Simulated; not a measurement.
# BHBr (quartet): from Hartree-Fock to the top rungs at a displaced geometry (v2), cc-pVDZ, part 2 of 2

Gaussian basis; cc-pVDZ, core rule «outside noble gas», up to 15 orbitals frozen.

**9. CASSCF and MRCISD+Q, 11 electrons in 9 orbitals**

in.yaml reads:

```yaml
crystal:
  periodic: [false, false, false]
  atoms:
    - {symbol: B, position_ang: [0.144599, -0.195155, 1.704977]}
    - {symbol: Br, position_ang: [-0.020275, 0.013102, -0.250762]}
    - {symbol: H, position_ang: [0.056345, 1.054556, 1.591741]}
basis:
  gaussian: {orbitals: cc-pVDZ}
magnetization: {spin_polarized: false, initial_magnetization: 3}
correlation: {method: fic_mrcisd_q, electrons: outside_noble_gas, active_space: {window: {electrons: 11, orbitals: 9}, shells: [{species: B, l: s, shell: 2}, {species: B, l: p, shell: 2}, {species: Br, l: s, shell: 4}, {species: Br, l: p, shell: 4}, {species: H, l: s, shell: 1}]}}
```

Command:

```console
> dft run in.yaml --threads 1 --pin off --events-out ev --progress --plain --max-ram 2393MiB
```

The log of the run:

```text
Functional definition: HF
  name "HF"
  cite "Fock, Z. Phys. 61, 126 (1930) doi:10.1007/BF01340294"
  parent pbe
  exchange = exact_x
  correlation = 0
879 factors; integrals over basis functions are off by at most 2.1e-7 eV
mean field evaluation 1: about -70678.9656 eV, gradient 9.9e0 eV
mean field evaluation 2: about -70678.9999 eV, gradient 9.9e0 eV
mean field evaluation 4: about -70680.3213 eV, gradient 1.8e0 eV
mean field evaluation 8: about -70680.3734 eV, gradient 4.0e-1 eV
mean field evaluation 16: about -70680.3776 eV, gradient 2.6e-6 eV
mean field evaluation 32: about -70680.2018 eV, gradient 4.0e0 eV
mean field -70680.37756123 eV, -2597.4559664946 hartree, gradient 2.6e-6 eV, S^2 3.750000; 7 other end points of the search recorded, 0 dependent functions left out
reference -70680.37756123 eV, -2597.4559664946 hartree; 22, 19 occupied and 24, 27 virtual orbitals, 879 factors
state -70681.36151482 eV, -2597.4921261221 hartree
contracted CI cycle   1: correlation 0.00000000 eV, 0.0000000000 hartree, residual 1.59e1 eV
contracted CI cycle   2: correlation -4.00095862 eV, -0.1470325172 hartree, residual 2.80e0 eV
contracted CI cycle   3: correlation -4.13105951 eV, -0.1518136369 hartree, residual 5.25e-1 eV
contracted CI cycle   4: correlation -4.13585879 eV, -0.1519900071 hartree, residual 1.17e-1 eV
contracted CI cycle   5: correlation -4.13608442 eV, -0.1519982990 hartree, residual 2.36e-2 eV
contracted CI cycle   6: correlation -4.13609356 eV, -0.1519986349 hartree, residual 4.96e-3 eV
contracted CI cycle   7: correlation -4.13609398 eV, -0.1519986503 hartree, residual 1.09e-3 eV
state -70681.36151482 eV, -2597.4921261221 hartree; corrected -70685.80209455 eV, -2597.6553144171 hartree
Total energy: -70685.80209455 eV, -2597.6553144171 hartree
Checks for a lower state left out: starts, orbital_swaps
```

Run time: 5.5 s. Hardware: 1 thread of INTEL XEON PLATINUM 8581C at 2.10GHz, shared host; peak memory 0.37 GiB.

From the report: 2,324 determinants; active occupations 2.00, 2.00, 1.98, 1.97, 1.01, 1.00, 1.00, 0.03, 0.02.

**10. CASSCF and NEVPT2, 11 electrons in 9 orbitals**

in.yaml reads:

```yaml
crystal:
  periodic: [false, false, false]
  atoms:
    - {symbol: B, position_ang: [0.144599, -0.195155, 1.704977]}
    - {symbol: Br, position_ang: [-0.020275, 0.013102, -0.250762]}
    - {symbol: H, position_ang: [0.056345, 1.054556, 1.591741]}
basis:
  gaussian: {orbitals: cc-pVDZ}
magnetization: {spin_polarized: false, initial_magnetization: 3}
correlation: {method: sc_nevpt2, electrons: outside_noble_gas, active_space: {window: {electrons: 11, orbitals: 9}, shells: [{species: B, l: s, shell: 2}, {species: B, l: p, shell: 2}, {species: Br, l: s, shell: 4}, {species: Br, l: p, shell: 4}, {species: H, l: s, shell: 1}]}}
```

The command is unchanged.

The log of the run:

```text
Functional definition: HF
  name "HF"
  cite "Fock, Z. Phys. 61, 126 (1930) doi:10.1007/BF01340294"
  parent pbe
  exchange = exact_x
  correlation = 0
879 factors; integrals over basis functions are off by at most 2.1e-7 eV
mean field evaluation 1: about -70678.9656 eV, gradient 9.9e0 eV
mean field evaluation 2: about -70678.9999 eV, gradient 9.9e0 eV
mean field evaluation 4: about -70680.3213 eV, gradient 1.8e0 eV
mean field evaluation 8: about -70680.3734 eV, gradient 4.0e-1 eV
mean field evaluation 16: about -70680.3776 eV, gradient 2.6e-6 eV
mean field evaluation 32: about -70680.2018 eV, gradient 4.0e0 eV
mean field -70680.37756123 eV, -2597.4559664946 hartree, gradient 2.6e-6 eV, S^2 3.750000; 7 other end points of the search recorded, 0 dependent functions left out
reference -70680.37756123 eV, -2597.4559664946 hartree; 22, 19 occupied and 24, 27 virtual orbitals, 879 factors
state -70681.36151482 eV, -2597.4921261221 hartree
state -70681.36151482 eV, -2597.4921261221 hartree; corrected -70684.83663810 eV, -2597.6198345472 hartree
Total energy: -70684.83663810 eV, -2597.6198345472 hartree
Checks for a lower state left out: starts, orbital_swaps
```

It took 3.7 s on 1 thread of INTEL XEON PLATINUM 8581C at 2.10GHz, shared host.

From the report: 2,324 determinants; active occupations 2.00, 2.00, 1.98, 1.97, 1.01, 1.00, 1.00, 0.03, 0.02.

**11. Natural occupations**

Natural occupations of the CASSCF valence state about the gap (report; correlated orbitals 2 to 9): 1.996, 1.981, 1.969, 1.011, 1.003, 0.997, 0.026, 0.018. The count of effectively unpaired electrons, Σ n²(2 − n)², is 3.01; a single determinant of this spin has 3.

**12. All levels against the top one**

The yardstick is UCCSDT(Q), where the cluster series has nearly closed. Rows without a time are mean-field rows or come out of runs for another level: lower rungs of the coupled-cluster runs, CASSCF and MRCISD of the multireference runs, or the Hartree-Fock search.

Differences are taken before rounding.

| method | energy from the lowest ROHF (meV) | from UCCSDT(Q) (meV) | time |
| --- | --- | --- | --- |
| ROHF | 0.0 | +5445.9 |  |
| UHF | -173.6 | +5272.3 |  |
| RMP2 | -4659.2 | +786.8 |  |
| UMP2 | -4616.8 | +829.1 |  |
| CISD | -4978.5 | +467.4 | 3.5 s |
| RCCSD | -5273.1 | +172.8 |  |
| UCCSD | -5279.0 | +166.9 |  |
| RCCSD(T) | -5412.5 | +33.4 | 2.5 s |
| UCCSD(T) | -5413.7 | +32.3 | 2.1 s |
| BCCD(T) | -5412.3 | +33.6 | 2.8 s |
| RCCSDT | -5433.7 | +12.2 |  |
| UCCSDT | -5435.6 | +10.3 |  |
| RCCSDT(Q) | -5444.0 | +1.9 | 15 s |
| UCCSDT(Q) | -5445.9 | 0 | 12 s |
| CASSCF valence | -984.0 | +4461.9 |  |
| NEVPT2 valence | -4459.2 | +986.8 | 3.7 s |
| MRCISD valence | -5120.1 | +325.8 |  |
| MRCISD+Q valence | -5424.6 | +21.3 | 5.5 s |

Among the levels timed on like hardware and quicker than the yardstick, those that no quicker one beats, quickest first: UCCSD(T) (2.1 s, +32.3 meV); MRCISD+Q valence (5.5 s, +21.3 meV).

**13. What came out**

This closing draws on all 2 parts.

```
                         quantity                                                                     value
    UCCSDT(Q) from the ROHF energy                                                                -5.4459 eV
              RMP2 from UCCSDT(Q)                                                                +786.8 meV
              UMP2 from UCCSDT(Q)                                                                +829.1 meV
             RCCSD from UCCSDT(Q)                                                                +172.8 meV
          RCCSD(T) from UCCSDT(Q)                                                                 +33.4 meV
          UCCSD(T) from UCCSDT(Q)                                                                 +32.3 meV
         RCCSDT(Q) from UCCSDT(Q)                                                                  +1.9 meV
    NEVPT2 valence from UCCSDT(Q)                                                                +986.8 meV
  MRCISD+Q valence from UCCSDT(Q)                                                                 +21.3 meV
levels within 1 kcal/mol (43 meV)  RCCSD(T), UCCSD(T), BCCD(T), RCCSDT, UCCSDT, RCCSDT(Q), MRCISD+Q valence
                    T1 diagnostic                                                                     0.020
   effectively unpaired electrons                                                                      3.01
```

In words: RCCSD(T) misses by +33.4 meV, 0.6 % of the correlation energy. One determinant dominates. Of the multireference levels listed MRCISD+Q valence comes nearest in total energy (+21.3 meV), which doesn't show that its space is the better one. These misses are within one basis, not against nature; the frozen cores of restricted and unrestricted runs differ, which can shift their rows.

With open shells the CI space here admits some higher excitations, so it is larger than plain CISD.

MRCISD+Q valence reaches 21.3 meV from the reference in 5.5 s, where UCCSDT(Q) took 12 s; the quickest level in the cost chart, UCCSD(T), takes 2.1 s and misses by 32.3 meV.

Hardware used for the timed runs behind this: one thread of Intel Xeon Platinum 8581C. The machines were shared, and the program was a development build.
